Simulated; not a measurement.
# GeC+ (sextet): one geometry, many settings, part 2 of 2

Gaussian basis; the settings change from run to run. The steps go on from the part before.

### Step 6. BCCD(T) on ROHF/6-31G*

Contents of in.yaml:

```yaml
crystal:
  periodic: [false, false, false]
  atoms:
    - {symbol: Ge, position_ang: [0.000000, 0.000000, 0.000000]}
    - {symbol: C, position_ang: [0.000000, 0.000000, 1.910400]}
basis:
  gaussian: {orbitals: "6-31G*", point_charges: [{charge: -1.00, position_ang: [2.752, -0.417, 0.281]}]}
total_charge: 1
magnetization: {spin_polarized: false, initial_magnetization: 5}
hamiltonian: {pseudopotentials: {relativity: scalar}}
correlation: {method: bccd_t, electrons: outside_noble_gas}
accuracy: high
```

Command:

```console
dft run in.yaml --threads 1 --pin off --events-out ev --progress --plain --max-ram 2393MiB
```

The program printed:

```text
Functional definition: HF
  name "HF"
  cite "Fock, Z. Phys. 61, 126 (1930) doi:10.1007/BF01340294"
  parent pbe
  exchange = exact_x
  correlation = 0
839 factors; integrals over basis functions are off by at most 4.6e-9 eV
mean field evaluation 1: about -57958.4548 eV, gradient 1.5e1 eV
mean field evaluation 2: about -57958.4987 eV, gradient 1.5e1 eV
mean field evaluation 4: about -57960.2844 eV, gradient 3.9e0 eV
mean field evaluation 8: about -57960.4551 eV, gradient 8.0e-1 eV
mean field evaluation 16: about -57960.4712 eV, gradient 1.8e-8 eV
mean field evaluation 32: about -57960.4522 eV, gradient 9.5e-1 eV
mean field evaluation 64: about -57959.8099 eV, gradient 1.8e-2 eV
mean field evaluation 96: about -57959.0771 eV, gradient 8.8e0 eV
mean field evaluation 128: about -57953.7148 eV, gradient 2.9e-3 eV
mean field -57960.47118800 eV, -2130.0080291407 hartree, gradient 1.3e-8 eV, S^2 8.750000; 5 other end points of the search recorded, 0 dependent functions left out
mean field evaluation 160: about -57960.0919 eV, gradient 1.1e0 eV
determinant -57960.47118800 eV, -2130.0080291407 hartree, with singles and doubles -57963.11200434 eV, -2130.1050773510 hartree
determinant -57959.80988743 eV, -2129.9837267930 hartree, with singles and doubles -57962.49685623 eV, -2130.0824710748 hartree
15 core orbitals not correlated: weight in the atoms' cores, before any rotation towards them, 0.999 or more for the frozen orbitals, at most 0.001 for the correlated occupied ones
reference -57960.47118800 eV, -2130.0080291407 hartree; 6, 1 occupied and 29, 34 virtual orbitals, 839 factors
second order -2.06698345 eV of doubles, -0.06947344 eV of singles
cycle   1  -2.65420290 eV  change   -1.0e-1 eV  update   1.6e-2
cycle   2  -2.66135810 eV  change   -7.2e-3 eV  update   5.4e-3
cycle   3  -2.66320398 eV  change   -1.8e-3 eV  update   2.2e-3
cycle   4  -2.66390979 eV  change   -7.1e-4 eV  update   1.2e-3
cycle   5  -2.66411953 eV  change   -2.1e-4 eV  update   5.2e-4
cycle   6  -2.66410310 eV  change    1.6e-5 eV  update   2.6e-4
cycle   7  -2.66411936 eV  change   -1.6e-5 eV  update   1.2e-4
cycle   8  -2.66410251 eV  change    1.7e-5 eV  update   4.7e-5
cycle   9  -2.66410102 eV  change    1.5e-6 eV  update   1.6e-5
cycle  10  -2.66410239 eV  change   -1.4e-6 eV  update   5.0e-6
cycle  11  -2.66410279 eV  change   -4.0e-7 eV  update   1.6e-6
cycle  12  -2.66410297 eV  change   -1.8e-7 eV  update   5.1e-7
cycle  13  -2.66410303 eV  change   -5.6e-8 eV  update   1.6e-7
cycle  14  -2.66410317 eV  change   -1.4e-7 eV  update   6.8e-8
cycle  15  -2.66410316 eV  change    6.2e-9 eV  update   3.7e-8
cycle  16  -2.66410315 eV  change    1.0e-8 eV  update   1.8e-8
cycle  17  -2.66410313 eV  change    2.4e-8 eV  update   5.6e-8
cycle  18  -2.66410313 eV  change   -2.1e-9 eV  update   1.9e-8
cycle  19  -2.66410313 eV  change  -7.8e-10 eV  update   6.6e-9
cycle  20  -2.66410313 eV  change    1.3e-9 eV  update   2.8e-9
cycle  21  -2.66410313 eV  change   8.6e-10 eV  update   1.3e-9
cycle  22  -2.66410313 eV  change   2.2e-10 eV  update  9.2e-10
cycle  23  -2.66410313 eV  change   7.8e-11 eV  update  7.8e-10
perturbative correction -0.08876188 eV, -0.0032619389 hartree
Total energy: -57963.22405301 eV, -2130.1091950638 hartree
Relativity: scalar
```

It took 3.5 s on 1 thread of Arm Neoverse V2, shared host.

From the report: correlation -2.7529 eV; largest double amplitude 0.07.

### Step 7. CCSD/aug-cc-pVDZ

Contents of in.yaml:

```yaml
crystal:
  periodic: [false, false, false]
  atoms:
    - {symbol: Ge, position_ang: [0.000000, 0.000000, 0.000000]}
    - {symbol: C, position_ang: [0.000000, 0.000000, 1.910400]}
basis:
  gaussian: {orbitals: aug-cc-pVDZ}
total_charge: 1
magnetization: {spin_polarized: true, initial_magnetization: 5}
hamiltonian: {xc: {name: r2SCAN}}
correlation: {method: ccsd, electrons: outside_noble_gas}
scf: {lower_state_search: light}
```

Launched as before.

The program printed:

```text
Functional definition: r2SCAN
  name "r2SCAN"
  cite "Furness, Kaplan, Ning, Perdew & Sun, J. Phys. Chem. Lett. 11, 8208 (2020) doi:10.1021/acs.jpclett.0c02405"
  cite "Furness, Kaplan, Ning, Perdew & Sun, J. Phys. Chem. Lett. 11, 9248 (2020) doi:10.1021/acs.jpclett.0c03077"
  parent r2scan
  parameter k0 = 0.174
  parameter k1 = 0.065
  parameter a1 = 4.9479
  exchange = r2scan_x(k0 = k0, k1 = k1, a1 = a1)
  correlation = r2scan_c
650 factors; integrals over basis functions are off by at most 6.7e-4 eV
mean field evaluation 1: about -57529.1371 eV, gradient 2.6e1 eV
mean field evaluation 2: about -57529.1367 eV, gradient 2.6e1 eV
mean field evaluation 4: about -57534.3357 eV, gradient 4.2e0 eV
mean field evaluation 8: about -57534.5174 eV, gradient 6.9e-2 eV
mean field evaluation 16: about -57534.5174 eV, gradient 5.2e-6 eV
mean field evaluation 32: about -57529.6272 eV, gradient 1.1e1 eV
mean field -57534.51743531 eV, -2114.3545174511 hartree, gradient 5.3e-6 eV, S^2 8.755226; 3 other end points of the search recorded, 0 dependent functions left out
15 core orbitals not correlated: weight in the atoms' cores, before any rotation towards them, 0.999 or more for the frozen orbitals, at most 0.001 for the correlated occupied ones
reference -57487.69629208 eV, -2112.6338721740 hartree; 6, 1 occupied and 38, 43 virtual orbitals, 650 factors
second order -2.38109203 eV of doubles, -0.18168977 eV of singles
cycle   1  -2.85149554 eV  change   -2.9e-1 eV  update   5.2e-2
cycle   2  -2.96299120 eV  change   -1.1e-1 eV  update   1.9e-2
cycle   3  -2.99257206 eV  change   -3.0e-2 eV  update   9.9e-3
cycle   4  -2.99519527 eV  change   -2.6e-3 eV  update   4.9e-3
cycle   5  -2.99632038 eV  change   -1.1e-3 eV  update   2.2e-3
cycle   6  -2.99619735 eV  change    1.2e-4 eV  update   8.3e-4
cycle   7  -2.99624905 eV  change   -5.2e-5 eV  update   2.5e-4
cycle   8  -2.99623807 eV  change    1.1e-5 eV  update   7.6e-5
cycle   9  -2.99621690 eV  change    2.1e-5 eV  update   1.8e-5
cycle  10  -2.99621922 eV  change   -2.3e-6 eV  update   5.4e-6
Total energy: -57490.69251130 eV, -2112.7439811994 hartree
```

Wall time 6.5 s (1 thread of Arm Neoverse V2, shared host).

From the report: ⟨S²⟩ of the determinant 8.755 (pure sextet: 8.75); correlation -2.9962 eV; T1 0.022; largest double amplitude 0.08. The orbitals are Kohn-Sham ones, so correlation energy and T1 don't compare with those on Hartree-Fock orbitals.

### Step 8. NEVPT2(7,6)/STO-3G

Contents of in.yaml:

```yaml
crystal:
  periodic: [false, false, false]
  atoms:
    - {symbol: Ge, position_ang: [0.000000, 0.000000, 0.000000]}
    - {symbol: C, position_ang: [0.000000, 0.000000, 1.910400]}
basis:
  gaussian: {orbitals: STO-3G}
total_charge: 1
magnetization: {spin_polarized: false, initial_magnetization: 5}
correlation: {method: sc_nevpt2, electrons: outside_noble_gas, active_space: {window: {electrons: 7, orbitals: 6}, states: [{multiplicity: 6, weights: [1, 1]}], root: 0}}
```

Same command.

The program printed:

```text
Functional definition: HF
  name "HF"
  cite "Fock, Z. Phys. 61, 126 (1930) doi:10.1007/BF01340294"
  parent pbe
  exchange = exact_x
  correlation = 0
289 factors; integrals over basis functions are off by at most 3.4e-8 eV
mean field evaluation 1: about -56834.2774 eV, gradient 9.3e0 eV
mean field evaluation 2: about -56834.2955 eV, gradient 9.3e0 eV
mean field evaluation 4: about -56835.5133 eV, gradient 1.8e0 eV
mean field evaluation 8: about -56835.6714 eV, gradient 6.0e-2 eV
mean field evaluation 16: about -56835.6711 eV, gradient 1.3e-2 eV
mean field evaluation 32: about -56835.3490 eV, gradient 4.0e0 eV
mean field -56835.67108034 eV, -2088.6723876008 hartree, gradient 1.9e-6 eV, S^2 8.750000; 3 other end points of the search recorded, 0 dependent functions left out
reference -56835.67108034 eV, -2088.6723876008 hartree; 21, 16 occupied and 2, 7 virtual orbitals, 289 factors
state -56835.42752023 eV, -2088.6634369322 hartree
state -56828.06588413 eV, -2088.3929017952 hartree
state -56835.42752023 eV, -2088.6634369322 hartree; corrected -56836.10658634 eV, -2088.6883921513 hartree
state -56828.06588413 eV, -2088.3929017952 hartree; corrected -56829.07820776 eV, -2088.4301040024 hartree
Total energy: -56836.10658634 eV, -2088.6883921513 hartree
```

Wall time 0.3 s (1 thread of Arm Neoverse V2, shared host).

From the report: 3 determinants; active occupations (of the averaged states) 1.50, 1.50, 1.00, 1.00, 1.00, 1.00.

### Step 9. CASSCF(5,10)/def2-SVP

Contents of in.yaml:

```yaml
crystal:
  periodic: [false, false, false]
  atoms:
    - {symbol: Ge, position_ang: [0.000000, 0.000000, 0.000000]}
    - {symbol: C, position_ang: [0.000000, 0.000000, 1.910400]}
basis:
  gaussian: {orbitals: def2-SVP}
total_charge: 1
magnetization: {spin_polarized: false, initial_magnetization: 5}
correlation: {active_space: {window: {electrons: 5, orbitals: 10}}}
```

The command is unchanged.

The program printed:

```text
Functional definition: HF
  name "HF"
  cite "Fock, Z. Phys. 61, 126 (1930) doi:10.1007/BF01340294"
  parent pbe
  exchange = exact_x
  correlation = 0
460 factors; integrals over basis functions are off by at most 1.1e-3 eV
mean field evaluation 1: about -57478.9249 eV, gradient 1.3e1 eV
mean field evaluation 2: about -57478.9281 eV, gradient 1.3e1 eV
mean field evaluation 4: about -57480.6068 eV, gradient 3.0e0 eV
mean field evaluation 8: about -57480.7647 eV, gradient 3.8e-1 eV
mean field evaluation 16: about -57480.7692 eV, gradient 6.3e-2 eV
mean field -57480.76773929 eV, -2112.3792525550 hartree, gradient 1.6e-6 eV, S^2 8.750000; 3 other end points of the search recorded, 0 dependent functions left out
reference -57480.76773929 eV, -2112.3792525550 hartree; 21, 16 occupied and 25, 30 virtual orbitals, 460 factors
state -57481.19342546 eV, -2112.3948962333 hartree
Total energy: -57481.19342546 eV, -2112.3948962333 hartree
```

Run time: 7.5 s. Hardware: 1 thread of Arm Neoverse V2, shared host.

From the report: 252 determinants; active occupations 1.00, 1.00, 0.99, 0.99, 0.99, 0.01, 0.01, 0.01, 0.00, 0.00.

### Step 10. CCSD(T) on ROHF/6-31G*

Contents of in.yaml:

```yaml
crystal:
  periodic: [false, false, false]
  atoms:
    - {symbol: Ge, position_ang: [0.000000, 0.000000, 0.000000]}
    - {symbol: C, position_ang: [0.000000, 0.000000, 1.910400]}
basis:
  gaussian: {orbitals: "6-31G*", point_charges: [{charge: 1.00, position_ang: [2.800, 0.303, 0.579]}]}
total_charge: 1
magnetization: {spin_polarized: false, initial_magnetization: 5}
correlation: {method: ccsd_t, electrons: all}
```

Launched as before.

The program printed:

```text
Functional definition: HF
  name "HF"
  cite "Fock, Z. Phys. 61, 126 (1930) doi:10.1007/BF01340294"
  parent pbe
  exchange = exact_x
  correlation = 0
454 factors; integrals over basis functions are off by at most 6.4e-4 eV
mean field evaluation 1: about -57474.9110 eV, gradient 1.3e1 eV
mean field evaluation 2: about -57474.9474 eV, gradient 1.3e1 eV
mean field evaluation 4: about -57476.5932 eV, gradient 3.3e0 eV
mean field evaluation 8: about -57476.7233 eV, gradient 8.3e-1 eV
mean field evaluation 16: about -57476.7521 eV, gradient 8.9e-7 eV
mean field evaluation 32: about -57476.7513 eV, gradient 2.7e-1 eV
mean field evaluation 64: about -57476.0996 eV, gradient 2.1e-1 eV
mean field evaluation 96: about -57471.8855 eV, gradient 8.4e-3 eV
mean field evaluation 128: about -57472.3113 eV, gradient 4.9e-1 eV
mean field evaluation 160: about -57476.1002 eV, gradient 9.4e-3 eV
mean field evaluation 192: about -57472.5080 eV, gradient 3.1e0 eV
mean field -57476.75212407 eV, -2112.2316814178 hartree, gradient 1.1e-6 eV, S^2 8.750000; 5 other end points of the search recorded, 0 dependent functions left out
mean field evaluation 224: about -57476.2150 eV, gradient 4.0e-1 eV
determinant -57476.75212407 eV, -2112.2316814178 hartree, with singles and doubles -57485.18157446 eV, -2112.5414580057 hartree
determinant -57476.10022930 eV, -2112.2077247270 hartree, with singles and doubles -57484.58773579 eV, -2112.5196348371 hartree
reference -57476.75212407 eV, -2112.2316814178 hartree; 21, 16 occupied and 29, 34 virtual orbitals, 454 factors
second order -8.45475415 eV of doubles, -0.07918884 eV of singles
cycle   1  -8.42794414 eV  change    1.5e-3 eV  update   1.8e-3
cycle   2  -8.42981466 eV  change   -1.9e-3 eV  update   1.3e-3
cycle   3  -8.42890166 eV  change    9.1e-4 eV  update   4.9e-4
cycle   4  -8.42893821 eV  change   -3.7e-5 eV  update   2.1e-4
cycle   5  -8.42935140 eV  change   -4.1e-4 eV  update   6.3e-5
cycle   6  -8.42942248 eV  change   -7.1e-5 eV  update   2.3e-5
cycle   7  -8.42941923 eV  change    3.2e-6 eV  update   7.2e-6
perturbative correction -0.19525213 eV, -0.0071753833 hartree
Total energy: -57485.37679543 eV, -2112.5486322441 hartree
```

Wall time 12 s (1 thread of Arm Neoverse V2, shared host).

From the report: correlation -8.6247 eV; T1 0.016; largest double amplitude 0.09.

### Step 11. All runs side by side

```tsv
level	correlated	functions	energy (eV)	time
CCSD(T) on ROHF/STO-3G (beside a point charge)	outside noble gas	23	-56833.8716	0.93 s
CCSD on ROHF/cc-pVTZ	outside noble gas	73	-57493.4327	2.7 s
NEVPT4(SD)(7,7)/cc-pVDZ	outside noble gas	41	-57490.6913	1.4 s
BCCD on UHF/STO-3G	all	23	-56836.7684	0.57 s
BCCD(T) on ROHF/6-31G* (beside a point charge, relativity set)	outside noble gas	50	-57963.2241	3.5 s
CCSD/aug-cc-pVDZ (on r2SCAN orbitals)	outside noble gas	59	-57490.6925	6.5 s
NEVPT2(7,6)/STO-3G (lowest root of an average)	outside noble gas	23	-56836.1066	0.3 s
CASSCF(5,10)/def2-SVP		46	-57481.1934	7.5 s
CCSD(T) on ROHF/6-31G* (beside a point charge)	all	50	-57485.3768	12 s
```

### Step 12. Outcome

What follows sums up all 2 parts.

```
quantity                                                  value
    runs                                                      9
quickest  NEVPT2(7,6)/STO-3G (lowest root of an average), 0.3 s
 slowest   CCSD(T) on ROHF/6-31G* (beside a point charge), 12 s
```

What this shows: Total energies in different bases, with other cores or another treatment of relativity can't be set against each other. CCSD(T) on ROHF/6-31G* (beside a point charge) took 38 times as long as NEVPT2(7,6)/STO-3G (lowest root of an average); the jobs differ in more than the method.
